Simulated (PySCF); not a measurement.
**Ways to converge the SCF of CdCl⁺**

Aim: find out which solver settings change the answer for CdCl⁺.

Computed with PySCF 2.14.0. Level: each script names its method and basis.

5 further runs of the same task are left out: 1 for a known fault of the program, 4 that didn't finish.

## Step 1: The system as given

CdCl⁺: 2 atoms, charge 1, spin multiplicity 1.

Bond lengths: Cd1–Cl2 2.297 Å.

## Step 2: The run that the others are compared with

input.py

```python
from pyscf import gto, dft

mol = gto.M(
    atom='Cd 0 0 0; Cl 0 0 2.297',
    basis='sbkjc',
    ecp={'Cd': 'sbkjc', 'Cl': 'sbkjc'},
    charge=1,
    spin=0,
    verbose=4,
)
mf = dft.RKS(mol, xc='m06')
mf.kernel()
mf.dip_moment()
print('orbital energies (hartree):', mf.mo_energy[..., max(0, mol.nelec[1]-3):mol.nelec[0]+3].round(4))
```

Started as:

```
$ python input.py
```

Its log is not repeated here.

It gives: E(SCF) = -181.505454 Eh, 13 cycles.

The bond length is a typed value, not an optimised one. The dipole of an ion depends on the origin.

## Step 3: Point-group symmetry on

Variant 1 changes point-group symmetry: off → on.

input.py: that of step 2 with these lines changed.

```diff
@@ -8,2 +8,3 @@
     spin=0,
+    symmetry=True,
     verbose=4,
```

Started as:

```
$ python input.py
```

Output (excerpt; [...] marks lines left out):

```text
[lines on the frontier levels of each cycle are left out]
PySCF version 2.14.0

[INPUT] verbose = 4
[INPUT] num. atoms = 2
[INPUT] num. electrons = 26
[INPUT] charge = 1
[INPUT] spin (= nelec alpha-beta = 2S) = 0
[INPUT] symmetry True subgroup None
[INPUT] Mole.unit = angstrom
[INPUT] Symbol           X                Y                Z      unit          X                Y                Z       unit  Magmom
[INPUT]  1 Cd     0.000000000000   0.000000000000   0.000000000000 AA    0.000000000000   0.000000000000   0.000000000000 Bohr   0.0
[INPUT]  2 Cl     0.000000000000   0.000000000000   2.297000000000 AA    0.000000000000   0.000000000000   4.340700908126 Bohr   0.0

nuclear repulsion = 32.2528556938616
point group symmetry = Coov
symmetry origin: [0.         0.         1.13526024]
symmetry axis x: [1. 0. 0.]
symmetry axis y: [0. 1. 0.]
symmetry axis z: [0. 0. 1.]
num. orbitals of irrep A1 = 15
num. orbitals of irrep E1x = 9
num. orbitals of irrep E1y = 9
num. orbitals of irrep E2x = 3
num. orbitals of irrep E2y = 3
number of shells = 15
number of NR pGTOs = 73
number of NR cGTOs = 39
basis = sbkjc
ecp = {'Cd': 'sbkjc', 'Cl': 'sbkjc'}

******** <class 'pyscf.dft.rks_symm.SymAdaptedRKS'> ********
method = SymAdaptedRKS
initial guess = minao
damping factor = 0
level_shift factor = 0
DIIS = <class 'pyscf.scf.diis.CDIIS'>
diis_start_cycle = 1
diis_space = 8
diis_damp = 0
SCF conv_tol = 1e-09
SCF conv_tol_grad = None
SCF max_cycles = 50
direct_scf = True
direct_scf_tol = 1e-13
XC library pyscf.dft.libxc version 7.0.0
    S. Lehtola, C. Steigemann, M. J.T. Oliveira, and M. A.L. Marques.,  SoftwareX 7, 1–5 (2018)
XC functionals = m06
    Y. Zhao and D. G. Truhlar.,  Theor. Chem. Acc. 120, 215 (2008)
    Y. Zhao and D. G. Truhlar.,  Theor. Chem. Acc. 120, 215 (2008)
radial grids:
    Treutler-Ahlrichs [JCP 102, 346 (1995); DOI:10.1063/1.469408] (M4) radial grids

becke partition: Becke, JCP 88, 2547 (1988); DOI:10.1063/1.454033
pruning grids: <function nwchem_prune>
grids dens level: 3
symmetrized grids: True
atomic radii adjust function: <function treutler_atomic_radii_adjust>
small_rho_cutoff = 0
Freeze 0 electrons in irreps []
    26 free electrons in irreps A1 E1x E1y E2x E2y
Set gradient conv threshold to 3.16228e-05
Initial guess from minao.
tot grids = 41272
init E= -152.644437478396
cycle= 1 E= -146.435106918202  delta_E= 6.21  |g|= 10.7  |ddm|= 17.2
cycle= 2 E= -148.480567206564  delta_E= -2.05  |g|= 10.5  |ddm|= 20.8
cycle= 3 E= -180.375008989032  delta_E= -31.9  |g|= 2.14  |ddm|= 13.7
cycle= 4 E= -172.095583069688  delta_E= 8.28  |g|= 3.56  |ddm|= 5.22
cycle= 5 E= -181.163531908979  delta_E= -9.07  |g|=  1.2  |ddm|= 3.67
cycle= 6 E= -181.451727312712  delta_E= -0.288  |g|= 0.489  |ddm|= 0.751
cycle= 7 E= -181.503348621507  delta_E= -0.0516  |g|= 0.0943  |ddm|= 0.621
cycle= 8 E= -181.505079038327  delta_E= -0.00173  |g|= 0.031  |ddm|= 0.0737
cycle= 9 E= -181.505452061475  delta_E= -0.000373  |g|= 0.0016  |ddm|= 0.0487
cycle= 10 E= -181.505453984062  delta_E= -1.92e-06  |g|= 0.000328  |ddm|= 0.00605
cycle= 11 E= -181.505454012141  delta_E= -2.81e-08  |g|= 5.88e-05  |ddm|= 0.000427
cycle= 12 E= -181.505454013305  delta_E= -1.16e-09  |g|= 1.03e-05  |ddm|= 7.72e-05
cycle= 13 E= -181.505454013309  delta_E= -4.15e-12  |g|= 1.09e-05  |ddm|= 7.69e-06
Extra cycle  E= -181.505454013312  delta_E= -2.56e-12  |g|= 9.28e-06  |ddm|= 3.18e-06
converged SCF energy = -181.505454013312

WARN: System has nonzero charge 1; the dipole moment is origin-dependent.
Location of origin: [0. 0. 0.]

Dipole moment(X, Y, Z, Debye):  0.00000,  0.00000, -2.91443
orbital energies (hartree): [-0.5866 -0.518  -0.518  -0.3986 -0.2418 -0.2418]
```

It took 2.9 s on 1 thread, shared host.

Result: E(SCF) = -181.505454 Eh (no change), 13 cycles.

## Step 4: Convergence threshold 0.001 hartree

Variant 2 changes convergence threshold: default → 0.001 hartree.

input.py: that of step 2 with these lines changed.

```diff
@@ -11,2 +11,3 @@
 mf = dft.RKS(mol, xc='m06')
+mf.conv_tol = 0.001
 mf.kernel()
```

Started as:

```
$ python input.py
```

Output:

```text
PySCF version 2.14.0

[INPUT] verbose = 4
[INPUT] num. atoms = 2
[INPUT] num. electrons = 26
[INPUT] charge = 1
[INPUT] spin (= nelec alpha-beta = 2S) = 0
[INPUT] symmetry False subgroup None
[INPUT] Mole.unit = angstrom
[INPUT] Symbol           X                Y                Z      unit          X                Y                Z       unit  Magmom
[INPUT]  1 Cd     0.000000000000   0.000000000000   0.000000000000 AA    0.000000000000   0.000000000000   0.000000000000 Bohr   0.0
[INPUT]  2 Cl     0.000000000000   0.000000000000   2.297000000000 AA    0.000000000000   0.000000000000   4.340700908126 Bohr   0.0

nuclear repulsion = 32.2528556938616
number of shells = 15
number of NR pGTOs = 73
number of NR cGTOs = 39
basis = sbkjc
ecp = {'Cd': 'sbkjc', 'Cl': 'sbkjc'}

******** <class 'pyscf.dft.rks.RKS'> ********
method = RKS
initial guess = minao
damping factor = 0
level_shift factor = 0
DIIS = <class 'pyscf.scf.diis.CDIIS'>
diis_start_cycle = 1
diis_space = 8
diis_damp = 0
SCF conv_tol = 0.001
SCF conv_tol_grad = None
SCF max_cycles = 50
direct_scf = True
direct_scf_tol = 1e-13
XC library pyscf.dft.libxc version 7.0.0
    S. Lehtola, C. Steigemann, M. J.T. Oliveira, and M. A.L. Marques.,  SoftwareX 7, 1–5 (2018)
XC functionals = m06
    Y. Zhao and D. G. Truhlar.,  Theor. Chem. Acc. 120, 215 (2008)
    Y. Zhao and D. G. Truhlar.,  Theor. Chem. Acc. 120, 215 (2008)
radial grids:
    Treutler-Ahlrichs [JCP 102, 346 (1995); DOI:10.1063/1.469408] (M4) radial grids

becke partition: Becke, JCP 88, 2547 (1988); DOI:10.1063/1.454033
pruning grids: <function nwchem_prune>
grids dens level: 3
symmetrized grids: False
atomic radii adjust function: <function treutler_atomic_radii_adjust>
small_rho_cutoff = 0
Set gradient conv threshold to 0.0316228
Initial guess from minao.
tot grids = 41272
init E= -152.644437478396
  HOMO = 0.406933335499617  LUMO = 0.438272870774274  gap/eV = 0.85279
cycle= 1 E= -146.435106918203  delta_E= 6.21  |g|= 10.7  |ddm|= 17.2
  HOMO = -3.1480134556064  LUMO = -2.41571041924186  gap/eV = 19.92698
cycle= 2 E= -148.480570196041  delta_E= -2.05  |g|= 10.5  |ddm|= 20.8
  HOMO = -1.52181540053017  LUMO = -0.95099916043044  gap/eV = 15.53270
cycle= 3 E= -180.375008863295  delta_E= -31.9  |g|= 2.14  |ddm|= 13.7
  HOMO = -0.492664791667076  LUMO = -0.320042699803528  gap/eV = 4.69729
cycle= 4 E= -172.095609129942  delta_E= 8.28  |g|= 3.56  |ddm|= 5.22
  HOMO = -0.504860568616778  LUMO = -0.479967497546234  gap/eV = 0.67737
cycle= 5 E= -181.163547723164  delta_E= -9.07  |g|=  1.2  |ddm|= 3.67
  HOMO = -0.548844667590823  LUMO = -0.472685521421135  gap/eV = 2.07240
cycle= 6 E= -181.451732825487  delta_E= -0.288  |g|= 0.489  |ddm|= 0.751
  HOMO = -0.532555009295915  LUMO = -0.390381427397834  gap/eV = 3.86874
cycle= 7 E= -181.503348692139  delta_E= -0.0516  |g|= 0.0943  |ddm|= 0.621
  HOMO = -0.521125772537973  LUMO = -0.395626820858111  gap/eV = 3.41500
cycle= 8 E= -181.505079087366  delta_E= -0.00173  |g|= 0.031  |ddm|= 0.0736
  HOMO = -0.518091973673545  LUMO = -0.39874003272778  gap/eV = 3.24773
cycle= 9 E= -181.505452061006  delta_E= -0.000373  |g|= 0.0016  |ddm|= 0.0487
  HOMO = -0.518167508619279  LUMO = -0.398434107030451  gap/eV = 3.25811
Extra cycle  E= -181.505452846152  delta_E= -7.85e-07  |g|= 0.00164  |ddm|= 0.00826
converged SCF energy = -181.505452846152

WARN: System has nonzero charge 1; the dipole moment is origin-dependent.
Location of origin: [0. 0. 0.]

Dipole moment(X, Y, Z, Debye): -0.00000,  0.00000, -2.93342
orbital energies (hartree): [-0.5867 -0.5182 -0.5182 -0.3984 -0.2417 -0.2417]
```

Run time: 2.3 s. Hardware: 1 thread, shared host.

Outcome: E(SCF) = -181.505453 Eh (no change), 9 cycles.

## Step 5: Comparison

```tsv
run	E(SCF) (hartree)	from base (eV)	cycles	gap (eV)
base	-181.505454	0	13	3.25
point-group symmetry on	-181.505454	0.0000	13	3.25
convergence threshold 0.001 hartree	-181.505453	0.0000	9	3.26
```

Wall time on 1 thread, shared host, start-up included: base 2.9 s; point-group symmetry on 2.9 s; convergence threshold 0.001 hartree 2.3 s.

Distance from each run's final energy (log10 hartree) by cycle:

```tsv
run	cycle 1	cycle 2	cycle 3	cycle 5	cycle 8	cycle 12
base	1.5	1.5	0.1	-0.5	-3.4	< -11
point-group symmetry on	1.5	1.5	0.1	-0.5	-3.4	< -11
convergence threshold 0.001 hartree	1.5	1.5	0.1	-0.5	-3.4	done
```

What this shows: The SCF energy stays the same, to the digits that matter, with point-group symmetry on or convergence threshold 0.001 hartree.
